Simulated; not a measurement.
# BP (P6_3mc): relaxations under a series of pressures from a Python script

How does BP (P6_3mc) give way under pressure? The task is relaxations under a series of pressures, for BP (P6_3mc).

All numbers are computed with an electronic-structure code through its Python package. Level of theory: DFT PBEsol, plane waves, PAW.

## (1) The structure

The structure is hexagonal, space group P6_3mc (No. 186). Conventional cell: a = 3.188 Å, b = 3.188 Å, c = 5.290 Å, α = 90.00°, β = 90.00°, γ = 120.00°. B (site symmetry 3m) is surrounded by 4 P at 1.96 to 1.98 Å. P (site symmetry 3m) has 4 B at 1.96 to 1.98 Å as nearest neighbours.

The script holds or builds the structure itself.

## (2) The code

File compress_bp.py:

```python
'''Cell of BP under pressure.'''

import dft as az
import numpy as np
import pandas as pd

def edges_and_angles(cell):
    cell = np.asarray(cell)
    a, b, c = np.linalg.norm(cell, axis=1)
    cosines = cell[1] @ cell[2] / (b * c), cell[0] @ cell[2] / (a * c), cell[0] @ cell[1] / (a * b)
    return (a, b, c, *np.degrees(np.arccos(cosines)))

vectors = np.array([
    [3.188316, 0.0, 0.0],
    [-1.594158, 2.761162, 0.0],
    [0.0, 0.0, 5.290074],
])
xtal = (
    az.Lattice.of(vectors)
    .atom('B', (2 / 3, 1 / 3, 0.500407))
    .atom('B', (1 / 3, 2 / 3, 0.000407))
    .atom('P', (2 / 3, 1 / 3, 0.874593))
    .atom('P', (1 / 3, 2 / 3, 0.374593))
)

job = (
    xtal.calculation()
    .functional('pbesol')
    .pseudopotentials('paw')
    .kpoints(12, 12, 4, center='gamma')
    .occupations(az.OccupationsMethod.FIXED)
)

# H = F + PV, with 1 GPa A^3 = 1/160.21766 eV
rows = []
for pressure in [0, 5, 10, 20]:
    out = job.relax(cell=True, pressure=pressure).run(threads=1, pin='off')
    cell = out.lattice.cell_ang
    n_atoms = len(out.lattice.sites)
    volume = abs(np.linalg.det(cell)) / n_atoms
    enthalpy = out.report['free_energy_ev'] / n_atoms + pressure * volume / 160.21766
    rows.append((pressure, volume, enthalpy, *edges_and_angles(cell)))
    print(f'{pressure} GPa done: {volume:.4f} A^3/atom')

table = pd.DataFrame(rows, columns=['P_GPa', 'V_A3_atom', 'H_eV_atom', 'a', 'b', 'c', 'alpha', 'beta', 'gamma'])
print(table.round(4).to_string(index=False))
p, v = np.array([row[0] for row in rows], float), np.array([row[1] for row in rows])
print('mean bulk modulus between rows (GPa):', np.round(-np.diff(p) / np.diff(np.log(v)), 1))
```

## (3) The input behind the calls

The engine receives this input (first run):

```yaml
crystal:
  lattice:
    - [3.188316, 0.0, 0.0]
    - [-1.594158, 2.761162, 0.0]
    - [0.0, 0.0, 5.290074]
  atoms:
    - { symbol: B, position: [0.6666666666666666, 0.3333333333333333, 0.500407] }
    - { symbol: B, position: [0.3333333333333333, 0.6666666666666666, 0.000407] }
    - { symbol: P, position: [0.6666666666666666, 0.3333333333333333, 0.874593] }
    - { symbol: P, position: [0.3333333333333333, 0.6666666666666666, 0.374593] }
kpoints:
  mp_grid:
    grid: [12, 12, 4]
    shift: [0.0, 0.0, 0.0]
hamiltonian:
  xc: pbesol
  pseudopotentials:
    kind: paw
scf:
  occupations:
    method: fixed
relax:
  cell:
    p_target: 0.0
```

## (4) Running it

Command:

```sh
$ python compress_bp.py
```

Output:

```text
DeckWarning: basis.ecutwfc = 420 eV, auto-derived from the records' recommended cutoffs: set by B (normal level)
0 GPa done: 11.5435 A^3/atom
5 GPa done: 11.2254 A^3/atom
10 GPa done: 10.9448 A^3/atom
20 GPa done: 10.4666 A^3/atom
 P_GPa  V_A3_atom  H_eV_atom      a      b      c  alpha  beta  gamma
     0    11.5435  -446.7854 3.1795 3.1795 5.2742   90.0  90.0  120.0
     5    11.2254  -446.4302 3.1495 3.1495 5.2268   90.0  90.0  120.0
    10    10.9448  -446.0844 3.1227 3.1227 5.1841   90.0  90.0  120.0
    20    10.4666  -445.4167 3.0758 3.0758 5.1101   90.0  90.0  120.0
mean bulk modulus between rows (GPa): [179.  197.5 223.8]
```

(Warnings from the package without file and line.)

Wall time 1.9 min (1 thread of Arm Neoverse N1, shared host); peak memory 0.46 GiB.

## (5) The engine's runs

One row for each of the 4 runs:

```csv
run,pressure asked (GPa),energy from run 1 (meV/atom),final volume (Å³/atom),pressure (GPa),gap on the mesh (eV),SCF cycles in all,CPU time (s)
1,0,0.00,11.54,-0.01,0.83,24,22
2,5,4.84,11.23,5.00,0.69,30,27
3,10,17.89,10.94,10.00,0.57,31,27
4,20,62.16,10.47,20.00,0.35,38,33
```

## (6) Path of the relaxation of run 1

Relaxation path:

```
step  E - E(step 1) (eV/cell)  largest force component (eV/Å)  pressure (GPa)  volume (Å³)
   1                   0.0000                          0.0034           -1.44        46.57
   2                  -0.0017                          0.0044           -0.63        46.35
   3                  -0.0021                          0.0038            0.01        46.17
   4                  -0.0021                          0.0025            0.01        46.17
   5                  -0.0021                          0.0000            0.00        46.17
   6                  -0.0018                          0.0000           -0.01        46.17
```

Step 1 is the start. Step 6 repeats the geometry before it on a plane-wave basis chosen anew for that cell, so its energy need not be comparable with the rows above.

«Before» is this run's own start.

|  | before | after | change |
| --- | --- | --- | --- |
| a (Å) | 3.188 | 3.179 | -0.3 % |
| b (Å) | 3.188 | 3.179 | -0.3 % |
| c (Å) | 5.290 | 5.274 | -0.3 % |
| volume (Å³/atom) | 11.64 | 11.54 | -0.9 % |
| shortest distance (Å) | 1.957 | 1.952 | -0.3 % |
| space group (0.01 Å) | P6_3mc | P6_3mc | same |

The run keeps the 12 symmetry operations of the start, so it could not have lowered the symmetry.

## (7) How the relaxation of run 4 went

Step by step:

```csv
step,energy from step 1 (eV/cell),largest force component (eV/Å),pressure (GPa),volume (Å³)
1,0.0000,0.0034,-1.44,46.57
2,0.1016,0.0199,12.43,43.29
3,0.2665,0.0060,21.12,41.69
4,0.2415,0.0045,19.97,41.89
5,0.2417,0.0028,19.98,41.89
6,0.2421,0.0000,20.00,41.88
7,0.2448,0.0000,19.91,41.88
8,0.2468,0.0000,20.00,41.87
9,0.2468,0.0000,20.00,41.87
```

Step 1 is the start. Steps 7, 9 each repeat the geometry before them on a plane-wave basis chosen anew, so the energy can jump there without any move.

«Before» is this run's own start.

|  | before | after | change |
| --- | --- | --- | --- |
| a (Å) | 3.188 | 3.076 | -3.5 % |
| b (Å) | 3.188 | 3.076 | -3.5 % |
| c (Å) | 5.290 | 5.110 | -3.4 % |
| volume (Å³/atom) | 11.64 | 10.47 | -10.1 % |
| shortest distance (Å) | 1.957 | 1.890 | -3.4 % |
| space group (0.01 Å) | P6_3mc | P6_3mc | same |

Forces and stress were held to the start's 12 operations: a distortion of lower symmetry was not tested.

Under a set pressure the enthalpy E + pV is minimised, so E itself may rise.

## (8) Summary of results

```
                                   quantity             value
bulk modulus between neighbouring pressures  179 to 223.8 GPa
                              runs compared                 4
                            range of energy    62.16 meV/atom
```

**Reading.** The crystal stiffens as it is compressed. The volume falls from 11.54 Å³ an atom at 0 GPa to 10.47 at 20 GPa, by 9.3 %. Between 0 and 5 GPa, -V dP/dV is about 179 GPa, a mean over that step. In run 1, the volume shrank by 0.9 % over 4 moves, and the space group stayed P6_3mc. In run 4, the volume shrank by 10.1 % over 6 moves under the 20 GPa asked, and the space group stayed P6_3mc. At a fixed pressure a relaxation lowers the enthalpy F + PV, while F alone can rise. This cell is a computed structure, which may not be the phase found in nature. Symmetry holds the cell in this phase, so another phase that may be stable under pressure is not reached.
